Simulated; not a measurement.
**CH4AlClSi: inputs that go wrong**

3 inputs were typed for CH4AlClSi. Each is run as it stands; the log then has to tell whether the result can be used.

Program: an electronic-structure code, Gaussian basis. Level of theory: the settings change from run to run. These are calculated values, not measurements.

## (1) The geometry

The geometry comes from an earlier relaxation with PBE0-D4 in a triple-zeta def2 set; it is a stationary point, not always the lowest conformer.

8 atoms, charge 0, spin multiplicity 1.

Atoms are counted from 1 here; the program's logs count them from 0.

Bond lengths: Cl1–C2 1.870 Å, Cl1–Al3 2.385 Å, C2–Al3 1.967 Å, C2–Si4 1.906 Å, C2–H5 1.084 Å, Al3–Si4 2.336 Å, Al3–H6 1.574 Å, Si4–H7 1.490 Å, Si4–H8 1.491 Å. Angles: C2–Cl1–Al3 53.4°, Cl1–C2–Al3 76.8°, Cl1–C2–Si4 104.2°, Cl1–C2–H5 107.9°, Al3–C2–Si4 74.2°, Al3–C2–H5 148.2°, Si4–C2–H5 131.5°, Cl1–Al3–C2 49.8°, Cl1–Al3–Si4 78.3°, Cl1–Al3–H6 116.1°, C2–Al3–Si4 51.7°, C2–Al3–H6 139.5°, Si4–Al3–H6 165.3°, C2–Si4–Al3 54.1°, C2–Si4–H7 106.4°, C2–Si4–H8 119.2°, Al3–Si4–H7 115.3°, Al3–Si4–H8 133.9° and more.

## (2) Input 1

The input, in.yaml:

```yaml
crystal:
  periodic: [false, false, false]
  atoms:
    - {symbol: Cl, position_ang: [-1.764472, 0.889488, 0.366684]}
    - {symbol: C, position_ang: [-0.278500, 0.502584, -0.700580]}
    - {symbol: Al, position_ang: [0.511441, 0.801436, 1.075465]}
    - {symbol: Si, position_ang: [0.301165, -1.209409, -0.094219]}
    - {symbol: H, position_ang: [-0.476413, 0.882300, -1.696751]}
    - {symbol: H, position_ang: [1.001607, 1.991099, 1.981204]}
    - {symbol: H, position_ang: [1.473068, -1.580086, -0.937326]}
    - {symbol: H, position_ang: [-0.675693, -2.334414, -0.050276]}
basis:
  gaussian: {orbitals: aug-cc-pVDZ, point_charges: [{charge: 0.50, position_ang: [6.064, -0.536, 0.801]}]}
hamiltonian: {xc: {name: M06-2X}, dispersion: d3bjatm}
```

Run with:

```bash
$ dft run in.yaml --threads 2 --pin off --events-out ev --progress --plain --max-ram 4352MiB
```

What it wrote:

```text
Error: YAML parse error: error: line 14 column 19: hamiltonian.xc: no functional is named "M06-2X"; the names, which are not case-sensitive, are SVWN5, SPW92, PBE, PBE0, PBEsol, revPBE, revPBE0, RPBE, rPW86-PBE, HSE06, wPBEh, LC-wPBE, HISS, HF, BLYP, B3LYP, B3LYP5, BHLYP, CAM-B3LYP, r2SCAN, r2SCANh, r2SCAN0, r2SCAN50, B97, wB97, wB97X, wB97X-V, B97M-V, wB97M-V, B2PLYP, B2GP-PLYP, PBE0-DH, PBE-QIDH
  --> <input>:14:19
   |
12 | basis:
13 |   gaussian: {orbitals: aug-cc-pVDZ, point_charges: [{charge: 0.50, position_ang: [6…
14 | hamiltonian: {xc: {name: M06-2X}, dispersion: d3bjatm}
   |                   ^ hamiltonian.xc: no functional is named "M06-2X"; the names, which are not case-sensitive, are SVWN5, SPW92, PBE, PBE0, PBEsol, revPBE, revPBE0, RPBE, rPW86-PBE, HSE06, wPBEh, LC-wPBE, HISS, HF, BLYP, B3LYP, B3LYP5, BHLYP, CAM-B3LYP, r2SCAN, r2SCANh, r2SCAN0, r2SCAN50, B97, wB97, wB97X, wB97X-V, B97M-V, wB97M-V, B2PLYP, B2GP-PLYP, PBE0-DH, PBE-QIDH
```

Run time: 0.05 s. Hardware: 2 threads of Arm Neoverse V2, shared host.

**Diagnosis.** Refused before any calculation. The method's name isn't one that the program takes here. 

## (3) Input 2

The input, in.yaml:

```yaml
crystal:
  periodic: [false, false, false]
  atoms:
    - {symbol: Cl, position_ang: [-1.764472, 0.889488, 0.366684]}
    - {symbol: C, position_ang: [-0.278500, 0.502584, -0.700580]}
    - {symbol: Al, position_ang: [0.511441, 0.801436, 1.075465]}
    - {symbol: Si, position_ang: [0.301165, -1.209409, -0.094219]}
    - {symbol: H, position_ang: [-0.476413, 0.882300, -1.696751]}
    - {symbol: H, position_ang: [1.001607, 1.991099, 1.981204]}
    - {symbol: H, position_ang: [1.473068, -1.580086, -0.937326]}
    - {symbol: H, position_ang: [-0.675693, -2.334414, -0.050276]}
basis:
  gaussian: {orbitals: aug-cc-pVDZ}
hamiltonian: {xc: {name: HF}}
correlation: {method: mp2, frozen_orbitals: {Cl: 9}}
output: {forces: true}
```

Same command.

What it wrote:

```text
Functional definition: HF
  name "HF"
  cite "Fock, Z. Phys. 61, 126 (1930) doi:10.1007/BF01340294"
  parent pbe
  exchange = exact_x
  correlation = 0
Error: "frozen_orbitals" has no count for C
```

Wall time 0.05 s (2 threads of Arm Neoverse V2, shared host).

**Diagnosis.** Refused before any calculation. Frozen orbitals are typed for one element alone, and the program wants a count for each. Cure: leave frozen_orbitals out, or give every element a count that its core really has.

## (4) Input 3

The input, in.yaml:

```yaml
crystal:
  periodic: [false, false, false]
  atoms:
    - {symbol: Cl, position_ang: [-1.764472, 0.889488, 0.366684]}
    - {symbol: C, position_ang: [-0.278500, 0.502584, -0.700580]}
    - {symbol: Al, position_ang: [0.511441, 0.801436, 1.075465]}
    - {symbol: Si, position_ang: [0.301165, -1.209409, -0.094219]}
    - {symbol: H, position_ang: [-0.476413, 0.882300, -1.696751]}
    - {symbol: H, position_ang: [1.001607, 1.991099, 1.981204]}
    - {symbol: H, position_ang: [1.473068, -1.580086, -0.937326]}
    - {symbol: H, position_ang: [-0.675693, -2.334414, -0.050276]}
basis:
  gaussian: {orbitals: "6-311G**"}
magnetization: {spin_polarized: true, initial_magnetization: 0}
hamiltonian: {xc: {name: rPW86-PBE}}
scf: {lower_state_search: light}
output: {forces: true}
```

The command is unchanged.

What it wrote:

```text
Error: <dir> can't be read: No such file or directory (os error 2)
```

Run time: 0.05 s. Hardware: 2 threads of Arm Neoverse V2, shared host.

**Diagnosis.** The program refused the input before any cycle. The line that matters: «<dir> can't be read: No such file or directory (os error 2)» No basis of that name is known. The cure: name a listed orbital basis.

## (5) How the tries ended

| input | level | ended | cause | time |
| --- | --- | --- | --- | --- |
| 1 | M06-2X/aug-cc-pVDZ | refused | the method's name isn't one that the program takes here | 0.05 s |
| 2 | MP2/aug-cc-pVDZ | refused | frozen orbitals are typed for one element alone, and the program wants a count for each | 0.05 s |
| 3 | rPW86-PBE/6-311G** | refused | no basis of that name is known | 0.05 s |

3 refused. A refusal costs next to no computing time.
